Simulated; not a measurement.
# WO2(001) (P2_1/c bulk, slab 7 Å thick) with one adsorbed NH in a 2 × 1 cell: simulated STM, part 2 of 4

The task: relax WO2(001) (P2_1/c bulk, slab 7 Å thick) with one adsorbed NH in a 2 × 1 cell and compute the vacuum tail of its states by energy, as an STM tip samples it, and see how charge moves on adsorption.

DFT PBE, scalar-relativistic, plane waves, PAW.

### 3 Densities by energy window

The windows are in eV from the zero of bias; a denser mesh resolves them.

The input, input.yaml:

```yaml
crystal:
  lattice:
    - [6.42511486, 0.0, 0.0]
    - [0.0, 4.837014, 0.0]
    - [0.0, 0.0, 28.9251363951]
  atoms:
    - { symbol: O, position: [0.247509535, 0.697736, 0.3457200638] }
    - { symbol: O, position: [0.747509535, 0.697736, 0.3457200638] }
    - { symbol: W, position: [0.49460241, 0.5, 0.3796125578], spin: 0.85 }
    - { symbol: W, position: [0.99460241, 0.5, 0.3796125578], spin: 0.75 }
    - { symbol: O, position: [0.241695285, 0.302264, 0.4135050433] }
    - { symbol: O, position: [0.741695285, 0.302264, 0.4135050433] }
    - { symbol: O, position: [0.49481074, 0.802264, 0.4287697391] }
    - { symbol: O, position: [0.99481074, 0.802264, 0.4287697391] }
    - { symbol: W, position: [0.2087938783, 0.0119259515, 0.4636082739] }
    - { symbol: W, position: [0.7690567, 0.0081200194, 0.4603881733], spin: -0.13 }
    - { symbol: O, position: [0.4881512695, 0.1995221226, 0.4916661162] }
    - { symbol: O, position: [0.9827908956, 0.2251332838, 0.4989597564] }
    - { symbol: O, position: [0.276140889, 0.7334763301, 0.5089241106] }
    - { symbol: O, position: [0.7277245091, 0.7162223034, 0.5084406205] }
    - { symbol: W, position: [0.4962137485, 0.4933878589, 0.5350208231], spin: -0.24 }
    - { symbol: W, position: [0.9174968797, 0.4828803455, 0.5489546155], spin: 0.29 }
    - { symbol: O, position: [0.2125604859, 0.3517337363, 0.5710664499] }
    - { symbol: O, position: [0.6756040636, 0.4051959642, 0.5880197193] }
    - { symbol: "N", position: [0.115623224, 0.5562143784, 0.6020803761] }
    - { symbol: H, position: [0.0825063991, 0.4417618634, 0.6313280505] }
basis:
  ecutwfc: 600.0
  fft_grid_basis: typed
kpoints:
  mp_grid: { grid: [9, 12, 1] }
hamiltonian:
  xc: pbe
  pseudopotentials: { kind: paw }
scf:
  occupations: { method: gaussian, width: 0.05 }
output:
  forces: true
  eigenvalues: true
  populations: true
  band_densities:
    - { e_range: [-2.0, -1.0] }
    - { e_range: [-1.0, -0.5] }
    - { e_range: [-0.5, -0.25] }
    - { e_range: [-0.25, 0.0] }
    - { e_range: [0.0, 0.25] }
    - { e_range: [0.25, 0.5] }
    - { e_range: [0.5, 1.0] }
    - { e_range: [1.0, 1.5] }
  band_residual_tolerance: 1.0e-05
  write_potential: true
  elf: true
  write_density: true
  volumetric_format: npy
efield:
  axis: 3
  dipole_correction: true
  ramp_width: 0.04
magnetization:
  spin_polarized: true
checkpoint:
  read: start.run
  write: ck
  compress: false
  write_wavefunctions: false
  write_every: 100000
```

Command:

```console
dft run input.yaml --threads 4 --pin off --max-ram 8847MiB --backend cpu --events-out ev --progress --plain --runs-dir out
```

The program printed:

```text
Warning: checkpoint.read: spin seed differs: saved 7efbf6743be9…, current 8230f547e322…; the loaded state replaces the seed-built initial guess (but the starting_ns of a DFT+U solve that opens without the state's occupation matrices), so the run may converge into the producing seed's basin, or, where the symmetry group that follows from this deck's starting moments and starting_ns does not hold the saved magnetisation, lose that magnetisation at its first build. Where atoms have moved since the state was saved, this difference can also decide whether moments are moved with them. A self-consistent run of this deck without the state starts from its starting moments and, under a DFT+U term, its starting_ns
Warning: RAYON_NUM_THREADS=4 ignored (pool sized by the plan → 4); use --threads N
Engine: dft, x86_64-unknown-linux-gnu
Pseudopotentials: kind: paw
Pseudopotential: O, paw, valence charge 6, recommended cutoff 420 eV (normal), O.paw
Pseudopotential: W, paw, valence charge 14, recommended cutoff 420 eV (normal), W.paw
Pseudopotential: N, paw, valence charge 5, recommended cutoff 420 eV (normal), N.paw
Pseudopotential: H, paw, valence charge 1, recommended cutoff 420 eV (normal), H.paw
Functional definition: PBE
  parameter kappa = 0.804
  parameter beta = 0.06672455060314922
  exchange = pbe_x(kappa = kappa, mu = beta*pi^2/3)
  correlation = pbe_c(beta = beta)
Crystal: 20 atoms, lattice volume = 898.946 Å³
Basis set: ecut = 600 eV, 29993 PW (Γ), exchange–correlation on 108×80×480 points (8 copies of the dense FFT grid, shifted against one another)
Bands: 103, of which v1, the nominal top of the filled ones, is band 81 counted from 1 (80 counted from 0)
Symmetry: 1 space group operations
k-points: 55 of 108 (time reversal used)
Non-local potential: O, projectors of the file, l = 0: 2, l = 1: 2, l = 2: 1
Non-local potential: W, projectors of the file, l = 0: 3, l = 1: 2, l = 2: 2, l = 3: 1
Non-local potential: N, projectors of the file, l = 0: 2, l = 1: 2, l = 2: 1
Non-local potential: H, projectors of the file, l = 0: 2, l = 1: 1
PAW form: soft (Blöchl's): semilocal exchange-correlation on the pseudo side does not see the compensation charge
PAW one-centre angular grid: O, 110 points (default); XC on 64 Gauss nodes
PAW one-centre angular grid: W, 590 points (default); XC on 64 Gauss nodes
PAW one-centre angular grid: N, 110 points (default); XC on 64 Gauss nodes
PAW one-centre angular grid: H, 110 points (default); XC on 64 Gauss nodes
Initial density: read from a saved state, or passed on in memory by an earlier SCF of this step, an earlier step, the calling program or the single point that the run made first
Starting moments: Σ|m| = 2.26 μB on 5 of 20 sites; this step starts from the density that it was given
Initial wavefunctions: pseudopotential atomic-orbital guess
Functional: x = pbe(κ = 0.804, μ = 0.2195149727645171), c = pbe(β = 0.06672455060314922)
iter 1 solved again at ethr=3.08e-6 eV; its pass at ethr=3.10e-3 eV (dr2=5.00e-3 eV) is discarded
SCF iter   1: F=—  HF=-69509.820786 eV  |F-HF|=—  |Δ(HF+E_count)|=         —  Δρ=3.47e-4 (↑3.47e-4 ↓1.59e-4)  dr2=4.41e-3  dr2_m=3.00e-4  M=2.874 μB ∫|m|=4.888 μB  β_m=1.20  ethr=3.08e-6  p=0.141 e·Å  D=2.85e-2 V/Å  ΔV_dip=-0.82 eV  dr2_dipole=5.88e-4  V_vac-E_F(+/−)=4.06/4.89 eV  ⟨swp⟩=3.6  Hψ=78900  notcnv=0
efield: sawtooth ramp at fractional position 0.9800 (handed on by an earlier solve), width 0.0400; the density the first Hamiltonian is built on has a dipole p = 0.141 e·Å; the dipole correction subtracts the counter field D = 2.85e-2 V/Å, which shifts the + side's vacuum level by -0.82 eV against the − side's; the planar-averaged density in the ramp window peaks in size at 1.1e-6 e/Å³
preconditioner: auto → LDOS  [metal: Δε(μ)=0.002 eV  Ē_g=10.353 eV  σ=0.050 eV  W_gap=0.02  n_scr=136 (ndim 8)  ℏωp=13.2 eV  f_vac=0.690  D(μ)=8.16/eV (n_scr^D=24)]
spin=Collinear: LDOS preconditioning applied to the charge; magnetization (m = ρ↑ − ρ↓) channel mixes plain (no charge-response kernel on spin).
SCF iter   2: F=—  HF=-69509.820901 eV  |F-HF|=—  |Δ(HF+E_count)|=   1.15e-4  Δρ=2.30e-4 (↑2.30e-4 ↓1.61e-4)  dr2=3.46e-3  dr2_m=4.93e-5  M=2.894 μB ∫|m|=4.897 μB  β_m=0.47  ethr=2.72e-6  p=0.142 e·Å  D=2.86e-2 V/Å  ΔV_dip=-0.83 eV  dr2_dipole=4.49e-4  V_vac-E_F(+/−)=4.06/4.89 eV  ⟨swp⟩=1.0  Hψ=11330  notcnv=0
density mixer auto → msr1: a metal under ldos (density of states about μ 1.26 of a free-electron gas's, 136 screened modes)
SCF iter   3: F=—  HF=-69509.820541 eV  |F-HF|=—  |Δ(HF+E_count)|=   3.60e-4  Δρ=1.84e-4 (↑1.44e-4 ↓1.84e-4)  dr2=5.98e-4  dr2_m=1.69e-4  M=2.919 μB ∫|m|=4.907 μB  β_m=0.60  ethr=2.14e-6  p=0.144 e·Å  D=2.89e-2 V/Å  ΔV_dip=-0.84 eV  dr2_dipole=8.11e-5  V_vac-E_F(+/−)=4.06/4.90 eV  ⟨swp⟩=1.6  Hψ=14117  notcnv=0
SCF iter   4: F=—  HF=-69509.820799 eV  |F-HF|=—  |Δ(HF+E_count)|=   2.58e-4  Δρ=5.96e-5 (↑4.02e-5 ↓5.96e-5)  dr2=1.18e-4  dr2_m=8.74e-6  M=2.902 μB ∫|m|=4.897 μB  β_m=0.65  ethr=3.69e-7  p=0.144 e·Å  D=2.89e-2 V/Å  ΔV_dip=-0.84 eV  dr2_dipole=1.28e-5  V_vac-E_F(+/−)=4.06/4.90 eV  ⟨swp⟩=2.0  Hψ=18413  notcnv=0
SCF iter   5: F=—  HF=-69509.820820 eV  |F-HF|=—  |Δ(HF+E_count)|=   2.10e-5  Δρ=3.88e-5 (↑3.88e-5 ↓2.87e-5)  dr2=6.72e-5  dr2_m=3.78e-6  M=2.902 μB ∫|m|=4.895 μB  β_m=0.71  ethr=7.28e-8  p=0.144 e·Å  D=2.90e-2 V/Å  ΔV_dip=-0.84 eV  dr2_dipole=2.83e-6  V_vac-E_F(+/−)=4.06/4.90 eV  ⟨swp⟩=1.2  Hψ=11399  notcnv=0
SCF iter   6: F=—  HF=-69509.820981 eV  |F-HF|=—  |Δ(HF+E_count)|=   1.61e-4  Δρ=1.99e-5 (↑1.99e-5 ↓1.64e-5)  dr2=1.90e-5  dr2_m=9.26e-7  M=2.904 μB ∫|m|=4.893 μB  β_m=0.75  ethr=4.15e-8  p=0.144 e·Å  D=2.90e-2 V/Å  ΔV_dip=-0.84 eV  dr2_dipole=2.47e-7  V_vac-E_F(+/−)=4.06/4.90 eV  ⟨swp⟩=1.1  Hψ=11359  notcnv=0
SCF iter   7: F=—  HF=-69509.820983 eV  |F-HF|=—  |Δ(HF+E_count)|=   1.47e-6  Δρ=1.06e-5 (↑1.04e-5 ↓1.06e-5)  dr2=4.08e-6  dr2_m=2.44e-7  M=2.904 μB ∫|m|=4.891 μB  β_m=0.71  ethr=1.17e-8  p=0.144 e·Å  D=2.90e-2 V/Å  ΔV_dip=-0.84 eV  dr2_dipole=1.81e-10  V_vac-E_F(+/−)=4.06/4.90 eV  ⟨swp⟩=2.0  Hψ=16106  notcnv=0
SCF iter   8: F=—  HF=-69509.820983 eV  |F-HF|=—  |Δ(HF+E_count)|=   1.42e-7  Δρ=6.02e-6 (↑5.43e-6 ↓6.02e-6)  dr2=5.87e-7  dr2_m=1.36e-7  M=2.904 μB ∫|m|=4.891 μB  β_m=0.73  ethr=2.52e-9  p=0.144 e·Å  D=2.90e-2 V/Å  ΔV_dip=-0.84 eV  dr2_dipole=3.15e-9  V_vac-E_F(+/−)=4.06/4.90 eV  ⟨swp⟩=2.0  Hψ=17118  notcnv=0
SCF iter   9: F=—  HF=-69509.820984 eV  |F-HF|=—  |Δ(HF+E_count)|=   5.60e-7  Δρ=3.84e-6 (↑3.84e-6 ↓3.27e-6)  dr2=2.88e-7  dr2_m=5.78e-8  M=2.904 μB ∫|m|=4.890 μB  β_m=0.73  ethr=3.63e-10  p=0.144 e·Å  D=2.90e-2 V/Å  ΔV_dip=-0.84 eV  dr2_dipole=1.50e-9  V_vac-E_F(+/−)=4.06/4.90 eV  ⟨swp⟩=2.0  Hψ=17938  notcnv=0
SCF iter  10: F=—  HF=-69509.820984 eV  |F-HF|=—  |Δ(HF+E_count)|=   1.78e-7  Δρ=2.81e-6 (↑2.81e-6 ↓1.62e-6)  dr2=1.97e-7  dr2_m=2.30e-8  M=2.904 μB ∫|m|=4.890 μB  β_m=0.76  ethr=1.78e-10  p=0.144 e·Å  D=2.90e-2 V/Å  ΔV_dip=-0.84 eV  dr2_dipole=5.38e-9  V_vac-E_F(+/−)=4.06/4.90 eV  ⟨swp⟩=2.0  Hψ=17298  notcnv=0
SCF iter  11: F=—  HF=-69509.820984 eV  |F-HF|=—  |Δ(HF+E_count)|=   8.43e-8  Δρ=1.46e-6 (↑1.05e-6 ↓1.46e-6)  dr2=4.68e-8  dr2_m=9.24e-9  M=2.904 μB ∫|m|=4.890 μB  β_m=0.88  ethr=6.17e-11  p=0.144 e·Å  D=2.90e-2 V/Å  ΔV_dip=-0.84 eV  dr2_dipole=1.66e-9  V_vac-E_F(+/−)=4.06/4.90 eV  ⟨swp⟩=18.0  Hψ=93476  notcnv=0
SCF iter  12: F=-69509.820984 eV  HF=-69509.820984 eV  |F-HF|=3.04e-9  |Δ(HF+E_count)|=   2.84e-8  Δρ=1.05e-6 (↑1.05e-6 ↓6.74e-7)  dr2=1.65e-8  dr2_m=3.68e-9  M=2.905 μB ∫|m|=4.890 μB  ethr=2.89e-11  p=0.144 e·Å  D=2.90e-2 V/Å  ΔV_dip=-0.84 eV  dr2_dipole=8.06e-12  V_vac-E_F(+/−)=4.06/4.90 eV  ⟨swp⟩=15.6  Hψ=84996  notcnv=0
SCF 1 converged in 12 iterations: F = -69509.820984 eV  dr2 = 1.65e-8
WARN: The output density's exchange-correlation potential varies sharply where the density is thin. Do not read a vacuum level from v_tot or v_xc, or from such a field of the output density. On a cell that repeats whose density bears no net charge and no dipole along the vacuum's axis use v_es (v_loc + v_h of the components); under efield.dipole_correction with no amplitude use v_es + v_field, which holds any external_charges[].barrier, or the levels of the report's work_function block, which leave it out; under a non-zero efield.amplitude the vacuum is tilted and has no level; on a cell that repeats and bears such a dipole with no correction it is tilted too, and efield.dipole_correction with no amplitude gives each side of its ramp a level where efield: is served; in a cell that repeats whose density bears a net charge (total_charge, or a fill off its count) it is curved and has none; of a slab under crystal.periodic whose density bears no net charge use v_es, which has a level on each side, short of where the two are joined; of another it falls or rises all the way out and has none; of a slab beside external_charges read slab_vacuum_level instead, which it has where they leave it neutral. The grid or the basis barely resolves most such structure, and the values can differ between equally converged runs; as a rule a tighter scf.convergence.dr2_threshold does not remove it. Where the density itself ripples (under the LDA too) a higher basis.ecutwfc lessens it. The files hold the spikes' plane waves up to the density's cutoff. Files: v_tot_of_output_density and the like, and their columns of v_z.tsv (output.write_potential); v_xc_of_output_density and the like, and their columns of v_comp_z.tsv (output.write_potential_components). Measured: with its Gaussian average of σ = 0.25 Å subtracted twice, the exchange-correlation potential is over 0.1 eV at 948 of the grid points where the equally averaged density (valence and model cores) is under 1e-3 e/Å³, and 0.672 eV at the most among them, at an averaged density of 9.8e-4 e/Å³. The input density's (outcome.potential() and, of a run that writes arrays, v_tot and v_xc) is over 0.1 eV, so measured, at 816 points of its own thin density, 0.672 eV at the most. See output.write_potential in the manual, Limitations
NSCF: frozen V_eff on 31 k-points
efield: sawtooth ramp at fractional position 0.9800 (kept from the solve that this one continues, or follows in the run), width 0.0400; the density the first Hamiltonian is built on has a dipole p = 0.144 e·Å; the dipole correction subtracts the counter field D = 2.90e-2 V/Å, which shifts the + side's vacuum level by -0.84 eV against the − side's; the planar-averaged density in the ramp window peaks in size at 1.1e-6 e/Å³
SCF converged after 12 iterations
the last check of whether an eigenvalue changes by more than its tolerance under the output density was not made (no_room)
Magnetization: 2.9046 μB (82.4523 up, 79.5477 down)
Absolute magnetization: 4.9042 μB (∫|ρ↑−ρ↓|, with the PAW one-centre terms)
Spin contamination: 0.7397 ħ² per cell (⟨S²⟩ above its minimum at these occupations)
Per-site moments (μB) at R_I (Å): [(0.06492833339997572, 0.8649083827503977), (0.05740325056226766, 0.8649083827503977), (0.7727878582262031, 0.8412719556887703), (0.6971057234946302, 0.8412719556887703), (-0.009572218666438401, 0.8370036145337127), (-0.01732562791840247, 0.8140177489872586), (0.00871518533278331, 0.8412719556887703), (-0.02477759839211824, 0.8179414733434978), (-0.03532979827013158, 0.7955363794506544), (-0.11727652235064064, 0.8140177489872586), (-0.002329338204652666, 0.7822040648695048), (-0.007202369843002928, 0.8063877142261042), (0.02249693271545962, 0.7955363794506544), (0.00653052821074175, 0.8214327139913653), (-0.21529596910315907, 0.7822040648695048), (0.26634721087410773, 0.8063877142261042), (0.007305176488165836, 0.607783159638824), (0.00664015092256985, 0.8076489984622484), (0.0006084148196805157, 0.4261868596945162), (0.0032818288169894766, 0.4261868596945162)]
Free energy (F): -69509.820984 eV
Harris-Foulkes:  -69509.820984 eV  (|F-HF|=3.04e-9)
Internal energy: -69509.810704 eV  (E = F + TS)
E sigma→0 (E₀):  -69509.815844 eV
Entropy (-TS):   -0.010280 eV (-0.514 meV/atom)
Fermi energy:    0.018994 eV
Dipole field:    D = 0.028990 V/Å  (p = 0.144021 e·Å, saw-weighted, corrected)
Work function:   Φ+ = 4.0581 eV   Φ− = 4.8966 eV
Levels:          The Fermi level and band energies are counted from a zero that moves with the ramp; work functions are not
--- Per-component energies (eV) ---
  E_band       = -3318.267558
  E_kinetic    = 4899.116528
  E_local      = -212333.903111  (includes V_loc(G=0)·N_el)
  E_nonlocal   = 630.367041
  E_hartree    = 103644.933255
  E_xc         = -2529.500417
  E_vxc        = -2614.526035  (∫ρ·V_xc dr)
  E_paw        = -53395.762769  (= ΣΔE_a)
  E_vpaw       = -1193.691183  (= ΣTr[D̂ρ^β])
  E_aug_tail   = 0.007060  (compensation charges beyond the density's cutoff)
  E_efield     = 0.002088  (sawtooth field / dipole correction)
  E_vefield    = 4.498058  (∫n·V_field dr)
  E_ewald      = 89574.929621
  E_smearing   = -0.010280  (= −TS)
  E_closure    = -0.000000  (closes the sum)
  Σ components = -69509.820984   (vs F -69509.820984, Δ=0.00e0)
--- Forces (eV/Å), atoms counted from 1 ---
  atom   1  O     -0.09357253    -2.69557427     1.71226815
  atom   2  O      0.10285677    -2.67936811     1.78587602
  atom   3  W     -0.21061900     4.31056454     0.20426691
  atom   4  W      0.05057386     3.56674350    -0.59534666
  atom   5  O      0.17409922    -0.38566461    -0.24494402
  atom   6  O     -0.13292440     0.05668534    -0.86221982
  atom   7  O      0.28046683    -0.07585471    -0.29161059
  atom   8  O     -0.15708735    -2.08102831    -1.66656905
  atom   9  W     -0.00075564    -0.01367389    -0.02481919
  atom  10  W     -0.02805976    -0.01134664    -0.04227638
  atom  11  O     -0.00090742    -0.02915644    -0.01134417
  atom  12  O      0.02138996     0.01766712     0.01848095
  atom  13  O     -0.01930042    -0.00099535    -0.00298717
  atom  14  O      0.02811212     0.01188979     0.00830338
  atom  15  W     -0.00793711     0.02324408     0.01935943
  atom  16  W     -0.01070592     0.01745497     0.00598279
  atom  17  O      0.01673317    -0.02146791    -0.01672849
  atom  18  O      0.00146875    -0.02142904    -0.00105397
  atom  19  N     -0.02005217    -0.00612951    -0.00040921
  atom  20  H      0.00621637     0.01744933     0.00580471
  max |Σ_I F_I| component: 3.36e-5 eV/Å
--- Band table (eV; the first three rows and the last of 110) ---
  k-point 0 ↑: bands = ["-76.0512", "-76.0160", "-75.8864", "-75.6929", "-75.6589", "-75.6343", "-40.4756", "-40.4252", "-40.3984", "-40.3756", "-40.3375", "-40.2959", "-40.2471", "-40.2372", "-40.2074", "-40.1897", "-40.0554", "-40.0093", "-39.9521", "-39.9090", "-39.8679", "-39.8136", "-39.7907", "-39.6245", "-22.3553", "-21.2655", "-20.8625", "-20.7580", "-20.3149", "-20.2498", "-20.0925", "-19.7286", "-19.3058", "-19.0519", "-18.1899", "-18.1046", "-15.0293", "-9.0978", "-8.7969", "-8.6564", "-8.3377", "-8.2098", "-8.0832", "-7.9301", "-7.7287", "-7.5603", "-7.4657", "-7.2861", "-7.0862", "-6.8362", "-6.7764", "-6.5534", "-6.4630", "-6.3222", "-6.2735", "-6.0426", "-5.9611", "-5.7877", "-5.7632", "-5.4053", "-5.2480", "-5.2104", "-4.9484", "-4.8260", "-4.5442", "-4.5093", "-4.2350", "-3.9680", "-3.8913", "-3.8685", "-3.7995", "-3.5904", "-3.3924", "-3.2327", "-2.4521", "-1.5540", "-1.2053", "-0.8348", "-0.7396", "-0.6521", "-0.5748", "-0.3419", "0.0002", "0.2151", "0.3637", "0.4738", "0.5215", "0.7485", "0.8980", "1.0117", "1.0519", "1.3723", "1.5316", "1.8188", "2.0036", "2.1977", "2.5391", "2.9331", "2.9660", "3.2226", "3.3763", "3.6114", "3.9433"]
[... 3 lines left out ...]
--- Löwdin populations: 20 sites ---
  site symbol       q [e]    m [muB]
     0      O      6.6828     0.0806
     1      O      6.6834     0.0713
     2      W     12.5230     1.4987
     3      W     12.5761     1.3576
     4      O      6.6862    -0.0182
     5      O      6.6671    -0.0266
     6      O      6.6744     0.0106
     7      O      6.5220    -0.0319
     8      W     12.6092    -0.0690
     9      W     12.6803    -0.2390
    10      O      6.6347    -0.0006
    11      O      6.5867    -0.0089
    12      O      6.6416     0.0267
    13      O      6.5873     0.0068
    14      W     12.5688    -0.4856
    15      W     12.7013     0.6484
    16      O      6.4343     0.0103
    17      O      6.6065     0.0069
    18      N      5.4049     0.0069
    19      H      0.6726     0.0082
  spilling = 0.005288 (of n_electrons = 162.000000)
--- Band densities, each state counted as filled ---
  window                                       electrons  max residual (eV)  cut levels
  e_range: [-2, -1]                  1.500000 + 1.000000             7.1e-9           0
  e_range: [-1, -0.5]                3.435185 + 1.555556             6.9e-9           0
  e_range: [-0.5, -0.25]             1.472222 + 1.481481             7.0e-9           0
  e_range: [-0.25, 0]                1.101852 + 0.518519             9.8e-9           0
  e_range: [0, 0.25]                 1.592593 + 1.018519             4.5e-6           0
  e_range: [0.25, 0.5]               2.055556 + 1.407407             3.5e-6           0
  e_range: [0.5, 1]                  3.787037 + 4.157407             3.5e-6           0
  e_range: [1, 1.5]                  2.620370 + 4.861111             3.2e-6           0
```

It took 8 min on 4 threads of AMD EPYC 9R45 (Zen 5), shared host; peak memory 8.1 GiB.

Read from this run: work function 4.06 eV (top face), 4.90 eV (bottom face); dipole along +c 0.144 e·Å per cell.

band_densities.tsv:

```
# window	n_electrons_up	n_electrons_dn	max_residual_ev	n_cut_levels
# fermi_ev = 0.018994
# range_zeros_ev = 0.018994 0.018994
# range_zeros_ev: from where a range's energies are measured, in spin up and in spin down where the run solves two channels
e_range_-2_-1	1.500000	1.000000	7.055e-9	0
e_range_-1_-0.5	3.435185	1.555556	6.900e-9	0
e_range_-0.5_-0.25	1.472222	1.481481	6.972e-9	0
e_range_-0.25_0	1.101852	0.518519	9.831e-9	0
e_range_0_0.25	1.592593	1.018519	4.463e-6	0
e_range_0.25_0.5	2.055556	1.407407	3.523e-6	0
e_range_0.5_1	3.787037	4.157407	3.463e-6	0
e_range_1_1.5	2.620370	4.861111	3.229e-6	0
```

(Part 2 of 4 ends here.)
